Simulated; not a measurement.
# MnCo2N2: magnetic states, part 2 of 2

Aim, for MnCo2N2: find which magnetic order is lowest.

DFT PBE, scalar-relativistic, plane waves, PAW for the base; runs at other levels say so in their headings and inputs. The steps go on from the part before.

**4. Start: ferromagnetic, with r2SCAN**

File input.yaml:

```yaml
crystal:
  lattice:
    - [2.8779217701, 0.0, 0.0]
    - [-1.4389608851, 2.492353363, 0.0]
    - [0.0, 0.0, 6.4526060264]
  atoms:
    - { symbol: Mn, position: [0.0, 0.0, 0.5], spin: 4.0 }
    - { symbol: Co, position: [0.6666666667, 0.3333333333, 0.164362], spin: 3.0 }
    - { symbol: Co, position: [0.3333333333, 0.6666666667, 0.835638], spin: 3.0 }
    - { symbol: "N", position: [0.6666666667, 0.3333333333, 0.695364] }
    - { symbol: "N", position: [0.3333333333, 0.6666666667, 0.304636] }
basis:
  ecutwfc: 500
kpoints:
  mp_grid: { grid: [12, 12, 6] }
hamiltonian:
  xc: r2scan
scf:
  occupations: { method: gaussian, width: 0.1 }
  lower_state_search: "off"
output:
  forces: true
  stress: true
  eigenvalues: true
  populations: true
magnetization:
  spin_polarized: true
```

Launch:

```
dft run input.yaml --threads 1 --pin off --max-ram 2560MiB --backend cpu --events-out ev --progress --plain --runs-dir out
```

Log:

```text
Warning: RAYON_NUM_THREADS=1 ignored (pool sized by the plan → 1); use --threads N
Engine: dft, aarch64-unknown-linux-gnu
Pseudopotentials: kind: paw
Pseudopotential: Mn, paw, valence charge 15, recommended cutoff 500 eV (meta_gga), Mn.paw
Pseudopotential: Co, paw, valence charge 17, recommended cutoff 500 eV (meta_gga), Co.paw
Pseudopotential: N, paw, valence charge 5, recommended cutoff 500 eV (meta_gga), N.paw
Functional definition: r2SCAN
  parameter k0 = 0.174
  parameter k1 = 0.065
  parameter a1 = 4.9479
  exchange = r2scan_x(k0 = k0, k1 = k1, a1 = a1)
  correlation = r2scan_c
Crystal: 5 atoms, lattice volume = 46.283 Å³
Basis set: ecut = 500 eV, 1163 PW (Γ), exchange–correlation on 96×96×192 points (64 copies of the dense FFT grid, shifted against one another)
Bands: 42, of which v1, the nominal top of the filled ones, is band 30 counted from 1 (29 counted from 0)
Symmetry: 12 space group operations
Space group: P-3m1 (ITA 164), of the structure as read, at distance tolerance 3.6e-5 Å
Magnetic group: BNS 164.85 (UNI 1315), of the structure as read, at distance tolerance 3.6e-5 Å
k-points: 100 of 864
Non-local potential: Mn, projectors of the file, l = 0: 3, l = 1: 2, l = 2: 3, l = 3: 1
Non-local potential: Co, projectors of the file, l = 0: 3, l = 1: 2, l = 2: 3, l = 3: 1
Non-local potential: N, projectors of the file, l = 0: 2, l = 1: 2, l = 2: 1
PAW form: soft (Blöchl's): semilocal exchange-correlation on the pseudo side does not see the compensation charge
PAW frozen core: Mn, regenerated for the run's functional (the file was generated under x = pbe(κ = 0.804, μ = 0.2195149727645171), c = pbe(β = 0.06672455060314922))
PAW frozen core: Co, regenerated for the run's functional (the file was generated under x = pbe(κ = 0.804, μ = 0.2195149727645171), c = pbe(β = 0.06672455060314922))
PAW frozen core: N, regenerated for the run's functional (the file was generated under x = pbe(κ = 0.804, μ = 0.2195149727645171), c = pbe(β = 0.06672455060314922))
PAW one-centre angular grid: Mn, 590 points (default); XC on 160 Gauss nodes
PAW one-centre angular grid: Co, 590 points (default); XC on 160 Gauss nodes
PAW one-centre angular grid: N, 302 points (default); XC on 160 Gauss nodes
Initial density: superposition of atomic densities (chi_scale 0.1, normalization cell, long waves kept (reshape's long-wave potential 0.06 eV rms))
Starting moments: Σ|m| = 10 μB on 3 of 5 sites
Initial wavefunctions: pseudopotential atomic-orbital guess
Functional: x = r2scan, c = r2scan; τ floored in thin density (d = 2e-4 eV/Å³)
SCF iter   1: F=-14930.078076 eV  HF=-14935.155408 eV  |F-HF|=5.08e0  |Δ(HF+E_count)|=         —  Δρ=7.56e-2 (↑7.56e-2 ↓5.66e-2)  dr2=6.71e0  dr2_τ=1.07e-1  dr2_m=6.20e-1  M=8.214 μB ∫|m|=8.378 μB  β_m=0.30  ethr=3.10e-3  ⟨swp⟩=5.8  Hψ=29830  notcnv=0  defer=55
preconditioner: auto → Kerker (q_TF=auto, 2.841 Å⁻¹)  [metal: Δε(μ)=0.001 eV  Ē_g=11.953 eV  σ=0.100 eV  W_gap=0.00  n_scr=22 (ndim 8)  ℏωp=32.3 eV  f_vac=0.000  D(μ)=5.79/eV (n_scr^D=80)]
spin=Collinear: Kerker preconditioning applied to the charge; magnetization (m = ρ↑ − ρ↓) channel mixes plain (no charge-response kernel on spin).
SCF iter   2: F=-14933.067855 eV  HF=-14935.452076 eV  |F-HF|=2.38e0  |Δ(HF+E_count)|=   2.97e-1  Δρ=1.15e-1 (↑6.12e-2 ↓1.15e-1)  dr2=3.89e0  dr2_τ=5.49e-2  dr2_m=2.62e0  M=6.951 μB ∫|m|=7.307 μB  β_m=0.30  ethr=3.10e-3  ⟨swp⟩=2.9  Hψ=15525  notcnv=0  defer=809  κ⁻¹=1.0e0(r=1)
SCF iter   3: F=-14935.956797 eV  HF=-14935.496037 eV  |F-HF|=4.61e-1  |Δ(HF+E_count)|=   4.40e-2  Δρ=5.73e-2 (↑5.12e-2 ↓5.73e-2)  dr2=3.14e-1  dr2_τ=7.46e-2  dr2_m=1.12e0  M=7.531 μB ∫|m|=7.847 μB  β_m=1.20  ethr=3.10e-3  ⟨swp⟩=2.2  Hψ=11132  notcnv=0  defer=839
Mixer restart at iter 3: flushing history
spin-set hold released at iteration 3 (the charge has settled, or the pull on large starting moments outlasts its swing): the magnetisation degrees of freedom join the quasi-Newton model from the next iteration; the mixer history was flushed
SCF iter   4: F=-14935.677548 eV  HF=-14935.720797 eV  |F-HF|=4.32e-2  |Δ(HF+E_count)|=   2.25e-1  Δρ=3.02e-2 (↑2.08e-2 ↓3.02e-2)  dr2=8.27e-1  dr2_τ=7.84e-3  dr2_m=7.97e-2  M=6.769 μB ∫|m|=7.334 μB  β_m=1.20  ethr=5.32e-4  ⟨swp⟩=2.0  Hψ=17544  notcnv=0  defer=849  κ⁻¹=1.0e0(r=1)
SCF iter   5: F=-14936.207768 eV  HF=-14935.816461 eV  |F-HF|=3.91e-1  |Δ(HF+E_count)|=   9.57e-2  Δρ=1.35e-2 (↑1.32e-2 ↓1.35e-2)  dr2=1.54e-1  dr2_τ=3.30e-3  dr2_m=2.76e-3  M=6.803 μB ∫|m|=7.346 μB  β_m=1.20  ethr=5.32e-4  ⟨swp⟩=2.5  Hψ=11508  notcnv=0  defer=849  κ⁻¹=2.4e-1(r=2)
SCF iter   6: F=-14936.142963 eV  HF=-14936.074558 eV  |F-HF|=6.84e-2  |Δ(HF+E_count)|=   2.58e-1  Δρ=2.04e-2 (↑1.39e-2 ↓2.04e-2)  dr2=2.70e-1  dr2_τ=2.18e-3  dr2_m=6.27e-2  M=6.530 μB ∫|m|=7.076 μB  β_m=1.20  ethr=2.61e-4  ⟨swp⟩=2.0  Hψ=10108  notcnv=0  defer=847  κ⁻¹=1.2e-2(r=3)
SCF iter   7: F=-14936.334988 eV  HF=-14936.304901 eV  |F-HF|=3.01e-2  |Δ(HF+E_count)|=   2.30e-1  Δρ=1.45e-2 (↑1.16e-2 ↓1.45e-2)  dr2=9.71e-2  dr2_τ=8.72e-4  dr2_m=5.41e-2  M=6.089 μB ∫|m|=6.617 μB  β_m=1.20  ethr=2.61e-4  ⟨swp⟩=2.1  Hψ=12424  notcnv=0  defer=862  κ⁻¹=1.6e-3(r=4)
SCF iter   8: F=-14936.358830 eV  HF=-14936.342935 eV  |F-HF|=1.59e-2  |Δ(HF+E_count)|=   3.80e-2  Δρ=1.32e-2 (↑9.70e-3 ↓1.32e-2)  dr2=9.87e-2  dr2_τ=6.29e-4  dr2_m=4.02e-2  M=5.916 μB ∫|m|=6.457 μB  β_m=1.20  ethr=1.65e-4  ⟨swp⟩=1.2  Hψ=10514  notcnv=0  defer=869  κ⁻¹=7.3e-4(r=5)
SCF iter   9: F=-14936.560244 eV  HF=-14936.494881 eV  |F-HF|=6.54e-2  |Δ(HF+E_count)|=   1.52e-1  Δρ=1.32e-2 (↑1.14e-2 ↓1.32e-2)  dr2=3.26e-2  dr2_τ=6.48e-4  dr2_m=5.63e-2  M=5.130 μB ∫|m|=5.777 μB  β_m=1.20  ethr=1.65e-4  ⟨swp⟩=2.0  Hψ=14051  notcnv=0  defer=869  κ⁻¹=4.4e-4(r=6)
SCF iter  10: F=-14936.616989 eV  HF=-14936.555744 eV  |F-HF|=6.12e-2  |Δ(HF+E_count)|=   6.09e-2  Δρ=6.50e-3 (↑6.50e-3 ↓4.14e-3)  dr2=2.29e-2  dr2_τ=3.92e-4  dr2_m=1.90e-3  M=5.010 μB ∫|m|=5.614 μB  β_m=1.20  ethr=5.52e-5  ⟨swp⟩=2.1  Hψ=13161  notcnv=0  defer=941  κ⁻¹=2.3e-4(r=7)
SCF iter  11: F=-14936.570748 eV  HF=-14936.580568 eV  |F-HF|=9.82e-3  |Δ(HF+E_count)|=   2.48e-2  Δρ=1.75e-2 (↑1.11e-2 ↓1.75e-2)  dr2=5.98e-2  dr2_τ=1.09e-3  dr2_m=8.08e-2  M=5.016 μB ∫|m|=5.615 μB  β_m=1.20  ethr=3.88e-5  ⟨swp⟩=2.1  Hψ=13436  notcnv=0  defer=941  κ⁻¹=2.2e-4(r=8)
SCF iter  12: F=-14936.645800 eV  HF=-14936.634396 eV  |F-HF|=1.14e-2  |Δ(HF+E_count)|=   5.38e-2  Δρ=4.93e-3 (↑4.20e-3 ↓4.93e-3)  dr2=2.28e-3  dr2_τ=1.05e-4  dr2_m=7.79e-3  M=5.005 μB ∫|m|=5.512 μB  β_m=1.20  ethr=3.88e-5  ⟨swp⟩=2.3  Hψ=13264  notcnv=0  defer=941  κ⁻¹=2.2e-4(r=8)
SCF iter  13: F=-14936.651046 eV  HF=-14936.645825 eV  |F-HF|=5.22e-3  |Δ(HF+E_count)|=   1.14e-2  Δρ=2.69e-3 (↑2.21e-3 ↓2.69e-3)  dr2=7.97e-4  dr2_τ=3.80e-5  dr2_m=2.07e-3  M=5.003 μB ∫|m|=5.483 μB  β_m=1.20  ethr=3.87e-6  ⟨swp⟩=2.0  Hψ=15947  notcnv=0  defer=969  κ⁻¹=2.1e-4(r=8)
SCF iter  14: F=-14936.651671 eV  HF=-14936.652224 eV  |F-HF|=5.53e-4  |Δ(HF+E_count)|=   6.40e-3  Δρ=2.69e-3 (↑1.30e-3 ↓2.69e-3)  dr2=2.22e-3  dr2_τ=2.74e-5  dr2_m=1.44e-3  M=5.005 μB ∫|m|=5.472 μB  β_m=1.20  ethr=1.35e-6  ⟨swp⟩=2.1  Hψ=15369  notcnv=0  defer=974  κ⁻¹=6.7e-5(r=8)
SCF iter  15: F=-14936.653789 eV  HF=-14936.653360 eV  |F-HF|=4.29e-4  |Δ(HF+E_count)|=   1.14e-3  Δρ=5.88e-4 (↑4.01e-4 ↓5.88e-4)  dr2=1.06e-4  dr2_τ=2.00e-6  dr2_m=4.65e-5  M=5.003 μB ∫|m|=5.458 μB  β_m=1.20  ethr=1.35e-6  ⟨swp⟩=2.0  Hψ=13914  notcnv=0  defer=977  κ⁻¹=6.0e-5(r=8)
SCF iter  16: F=-14936.653695 eV  HF=-14936.653818 eV  |F-HF|=1.23e-4  |Δ(HF+E_count)|=   4.58e-4  Δρ=3.85e-4 (↑3.00e-4 ↓3.85e-4)  dr2=2.34e-4  dr2_τ=6.27e-7  dr2_m=1.01e-5  M=5.005 μB ∫|m|=5.461 μB  β_m=1.20  ethr=1.80e-7  ⟨swp⟩=2.0  Hψ=14101  notcnv=0  defer=991  κ⁻¹=1.8e-5(r=8)
SCF iter  17: F=-14936.653887 eV  HF=-14936.653846 eV  |F-HF|=4.13e-5  |Δ(HF+E_count)|=   2.80e-5  Δρ=1.87e-4 (↑1.22e-4 ↓1.87e-4)  dr2=1.24e-5  dr2_τ=2.90e-7  dr2_m=3.67e-6  M=5.004 μB ∫|m|=5.461 μB  β_m=1.20  ethr=1.80e-7  ⟨swp⟩=1.6  Hψ=8889  notcnv=0  defer=991  κ⁻¹=1.1e-5(r=8)
SCF iter  18: F=-14936.653890 eV  HF=-14936.653866 eV  |F-HF|=2.36e-5  |Δ(HF+E_count)|=   2.05e-5  Δρ=1.64e-4 (↑1.64e-4 ↓1.16e-4)  dr2=7.68e-6  dr2_τ=2.43e-7  dr2_m=5.82e-6  M=5.005 μB ∫|m|=5.462 μB  β_m=1.20  ethr=2.10e-8  ⟨swp⟩=2.0  Hψ=10911  notcnv=0  defer=993  κ⁻¹=2.8e-6(r=8)
SCF iter  19: F=-14936.653897 eV  HF=-14936.653897 eV  |F-HF|=4.36e-7  |Δ(HF+E_count)|=   3.06e-5  Δρ=8.67e-5 (↑8.67e-5 ↓3.91e-5)  dr2=4.02e-6  dr2_τ=4.30e-8  dr2_m=4.73e-7  M=5.005 μB ∫|m|=5.463 μB  β_m=1.20  ethr=1.30e-8  ⟨swp⟩=2.0  Hψ=13313  notcnv=0  defer=993  κ⁻¹=3.0e-5(r=8)
SCF iter  20: F=-14936.653898 eV  HF=-14936.653897 eV  |F-HF|=1.05e-6  |Δ(HF+E_count)|=   3.56e-7  Δρ=3.37e-5 (↑2.93e-5 ↓3.37e-5)  dr2=5.59e-7  dr2_τ=2.01e-8  dr2_m=2.79e-8  M=5.005 μB ∫|m|=5.464 μB  β_m=1.20  ethr=6.81e-9  ⟨swp⟩=2.0  Hψ=12612  notcnv=0  defer=993  κ⁻¹=4.1e-5(r=8)
SCF iter  21: F=-14936.653899 eV  HF=-14936.653898 eV  |F-HF|=5.45e-7  |Δ(HF+E_count)|=   9.64e-7  Δρ=2.01e-5 (↑2.01e-5 ↓1.70e-5)  dr2=2.03e-7  dr2_τ=6.50e-9  dr2_m=1.02e-8  M=5.005 μB ∫|m|=5.464 μB  β_m=1.20  ethr=9.47e-10  ⟨swp⟩=2.0  Hψ=12896  notcnv=0  defer=993  κ⁻¹=1.4e-5(r=8)
SCF iter  22: F=-14936.653899 eV  HF=-14936.653899 eV  |F-HF|=1.86e-7  |Δ(HF+E_count)|=   4.50e-7  Δρ=1.65e-5 (↑1.65e-5 ↓6.52e-6)  dr2=9.85e-8  dr2_τ=7.90e-10  dr2_m=3.12e-8  M=5.005 μB ∫|m|=5.463 μB  β_m=1.20  ethr=1.69e-10  ⟨swp⟩=10.2  Hψ=40381  notcnv=0  κ⁻¹=6.5e-6(r=8)
SCF iter  23: F=-14936.653899 eV  HF=-14936.653899 eV  |F-HF|=4.15e-8  |Δ(HF+E_count)|=   2.25e-7  Δρ=1.12e-5 (↑1.12e-5 ↓5.18e-6)  dr2=7.82e-8  dr2_τ=5.30e-10  dr2_m=6.86e-9  M=5.005 μB ∫|m|=5.463 μB  β_m=1.20  ethr=1.67e-10  ⟨swp⟩=4.5  Hψ=28249  notcnv=0  κ⁻¹=1.1e-5(r=8)
SCF iter  24: F=-14936.653899 eV  HF=-14936.653899 eV  |F-HF|=2.94e-8  |Δ(HF+E_count)|=   6.61e-8  Δρ=5.19e-6 (↑5.19e-6 ↓4.62e-6)  dr2=2.13e-8  dr2_τ=3.75e-10  dr2_m=6.10e-10  M=5.005 μB ∫|m|=5.463 μB  ethr=1.33e-10  ⟨swp⟩=4.0  Hψ=24280  notcnv=0
SCF 1 converged in 24 iterations: F = -14936.653899 eV  dr2 = 2.13e-8
this state was not tested for a lower state beside it, because the mixer in use, unlike msr1, does not test its closes by its own steps (another_mixer; see scf.mixing.algorithm and scf.lower_state_search)
SCF converged after 24 iterations
Magnetization: 5.0048 μB (32.0024 up, 26.9976 down)
Absolute magnetization: 5.4649 μB (∫|ρ↑−ρ↓|, with the PAW one-centre terms)
Spin contamination: 0.2137 ħ² per cell (⟨S²⟩ above its minimum at these occupations)
Per-site moments (μB) at R_I (Å): [(3.204408544600694, 0.8603311324980744), (0.8083649132296665, 0.7804949909016111), (0.8083649132296665, 0.7804949909016111), (-0.05835620501985673, 0.7804949909016111), (-0.05835620501985665, 0.7804949909016111)]
Free energy (F): -14936.653899 eV
Harris-Foulkes:  -14936.653899 eV  (|F-HF|=2.94e-8)
Internal energy: -14936.643152 eV  (E = F + TS)
E sigma→0 (E₀):  -14936.648526 eV
Entropy (-TS):   -0.010747 eV (-2.149 meV/atom)
Fermi energy:    17.173775 eV
--- Per-component energies (eV) ---
  E_band       = -766.331641
  E_kinetic    = 1472.512990
  E_local      = -8224.246489  (includes V_loc(G=0)·N_el)
  E_nonlocal   = 1261.888919
  E_hartree    = 3419.426101
  E_xc         = -542.424373
  E_vxc        = -786.563360  (∫ρ·V_xc dr)
  E_paw        = -4622.113699  (= ΣΔE_a)
  E_vpaw       = -1377.947293  (= ΣTr[D̂ρ^β])
  E_aug_tail   = 0.000079  (compensation charges beyond the density's cutoff)
  E_vtau       = 49.177195  (kinetic-family band-sum trace: ∫τ·v_τ [+ j·A + Jᵃ·Aᵃ] dr)
  E_ewald      = -7700.754094
  E_core_change = -0.932585  (= ΣΔE_core)
  E_smearing   = -0.010747  (= −TS)
  E_closure    = -0.000000  (closes the sum)
  Σ components = -14936.653899   (vs F -14936.653899, Δ=0.00e0)
--- Forces (eV/Å), atoms counted from 1 ---
  atom   1  Mn     0.00000000     0.00000000     0.00000000
  atom   2  Co    -0.00000000     0.00000000    -0.67306478
  atom   3  Co     0.00000000    -0.00000000     0.67306478
  atom   4  N     -0.00000000     0.00000000    -0.20780981
  atom   5  N      0.00000000    -0.00000000     0.20780981
  max |Σ_I F_I| component: 2.78e-17 eV/Å
--- Stress (GPa, compression-positive) ---
        0.467833       0.000000       0.000000
        0.000000       0.467833       0.000000
       -0.000000       0.000000       3.342499
  P = ⅓ Tr σ = 1.4261 GPa (14.261 kbar)
--- Band table (eV; the first three rows and the last of 200) ---
  k-point 0 ↑: bands = ["-82.2921", "-82.2832", "-68.4057", "-44.1578", "-44.1578", "-44.1451", "-44.1451", "-44.0941", "-44.0320", "-35.9475", "-35.8130", "-35.8130", "-1.6612", "-0.4583", "7.9297", "10.6341", "10.6341", "11.1979", "11.7361", "11.7361", "13.0288", "13.1291", "13.1291", "14.2509", "14.4032", "14.4032", "14.9307", "14.9307", "15.3522", "15.3522", "16.8655", "17.5661", "18.1588", "18.1588", "19.5820", "19.5820", "23.9943", "24.5699", "29.1675", "30.2923", "32.7713", "32.7713"]
  k-point 1 ↑: bands = ["-82.2921", "-82.2832", "-68.4057", "-44.1578", "-44.1578", "-44.1451", "-44.1451", "-44.0942", "-44.0319", "-35.9476", "-35.8130", "-35.8130", "-1.6397", "-0.4907", "8.0281", "10.6132", "10.6132", "10.9923", "11.7828", "11.7828", "13.1086", "13.1394", "13.1394", "14.2584", "14.3627", "14.3627", "14.8376", "14.8376", "15.4296", "15.4296", "16.8105", "17.7676", "18.2066", "18.2066", "19.5596", "19.5596", "23.6732", "24.6012", "29.0961", "30.7778", "32.6385", "32.6385"]
  k-point 2 ↑: bands = ["-82.2921", "-82.2832", "-68.4057", "-44.1577", "-44.1577", "-44.1451", "-44.1451", "-44.0944", "-44.0317", "-35.9476", "-35.8130", "-35.8130", "-1.5928", "-0.5589", "8.2568", "10.5749", "10.5749", "10.5876", "11.8759", "11.8759", "13.1598", "13.1598", "13.2305", "14.2741", "14.2827", "14.2827", "14.6950", "14.6950", "15.5384", "15.5384", "16.7411", "18.1574", "18.3051", "18.3051", "19.5103", "19.5103", "23.1096", "24.5825", "29.0663", "31.7855", "32.4155", "32.4155"]
  k-point 99 ↓: bands = ["-80.8181", "-80.8181", "-63.4015", "-42.7942", "-42.7917", "-42.7917", "-42.7701", "-42.6267", "-42.6267", "-31.0208", "-31.0208", "-30.8655", "0.4252", "0.4252", "9.4578", "9.9729", "9.9729", "10.3211", "11.4261", "11.4261", "14.6970", "15.1697", "15.1697", "15.8573", "16.0568", "16.0568", "16.3884", "18.3441", "18.4815", "18.4815", "19.1074", "19.1074", "19.1452", "20.6213", "20.6213", "23.8540", "23.8540", "24.4676", "27.5712", "29.1153", "29.1153", "30.6624"]
--- Löwdin populations: 5 sites ---
  site symbol       q [e]    m [muB]
     0     Mn     13.9312     3.4854
     1     Co     16.3949     0.8171
     2     Co     16.3949     0.8171
     3      N      5.9236    -0.0349
     4      N      5.9236    -0.0349
  spilling = 0.007319 (of n_electrons = 59.000000)
```

Wall time 3 min (1 thread of Arm Neoverse N1, shared host); peak memory 0.71 GiB.

Result: -2987.3297 eV/atom at zero smearing, pressure 1.43 GPa, largest force 0.673 eV/Å and no gap on the mesh. Site moments in spheres: Mn +3.20, Co +0.81 (×2), N -0.06 (×2) μB; cell moment 5.00 μB. The log warns that the state wasn't tested for a lower one.

**5. The magnetic starts in order of energy with r2SCAN**

All runs keep the base geometry. Energies are extrapolated to zero smearing. The moments by site are integrated in spheres around the atoms, sized by the neighbour distance.

```
        start                    ends  energy above the lowest (meV/atom)                      site moments (μB)  gap on the mesh (eV)  pressure (GPa)  CPU time
ferromagnetic           ferromagnetic                                0.00  Mn +3.20, Co +0.81 (×2), N -0.06 (×2)                 metal             1.4     3 min
      no spin  non-magnetic (imposed)                                 335                                   none                 metal           -17.8      47 s
```

**6. What came out**

The summary covers parts 1 to 2.

| quantity | value |
| --- | --- |
| lowest state with r2SCAN | ferromagnetic; moments Mn +3.20, Co +0.81 (×2), N -0.06 (×2) μB; metal |

In words: The lowest state with r2SCAN is ferromagnetic, with site moments Mn +3.20, Co +0.81 (×2), N -0.06 (×2) μB; the best non-magnetic state lies 335 meV/atom higher. The states are those that the runs reached from these starts; a lower one can exist. Other magnetic orders or occupations could lie lower; they were not searched in full. 
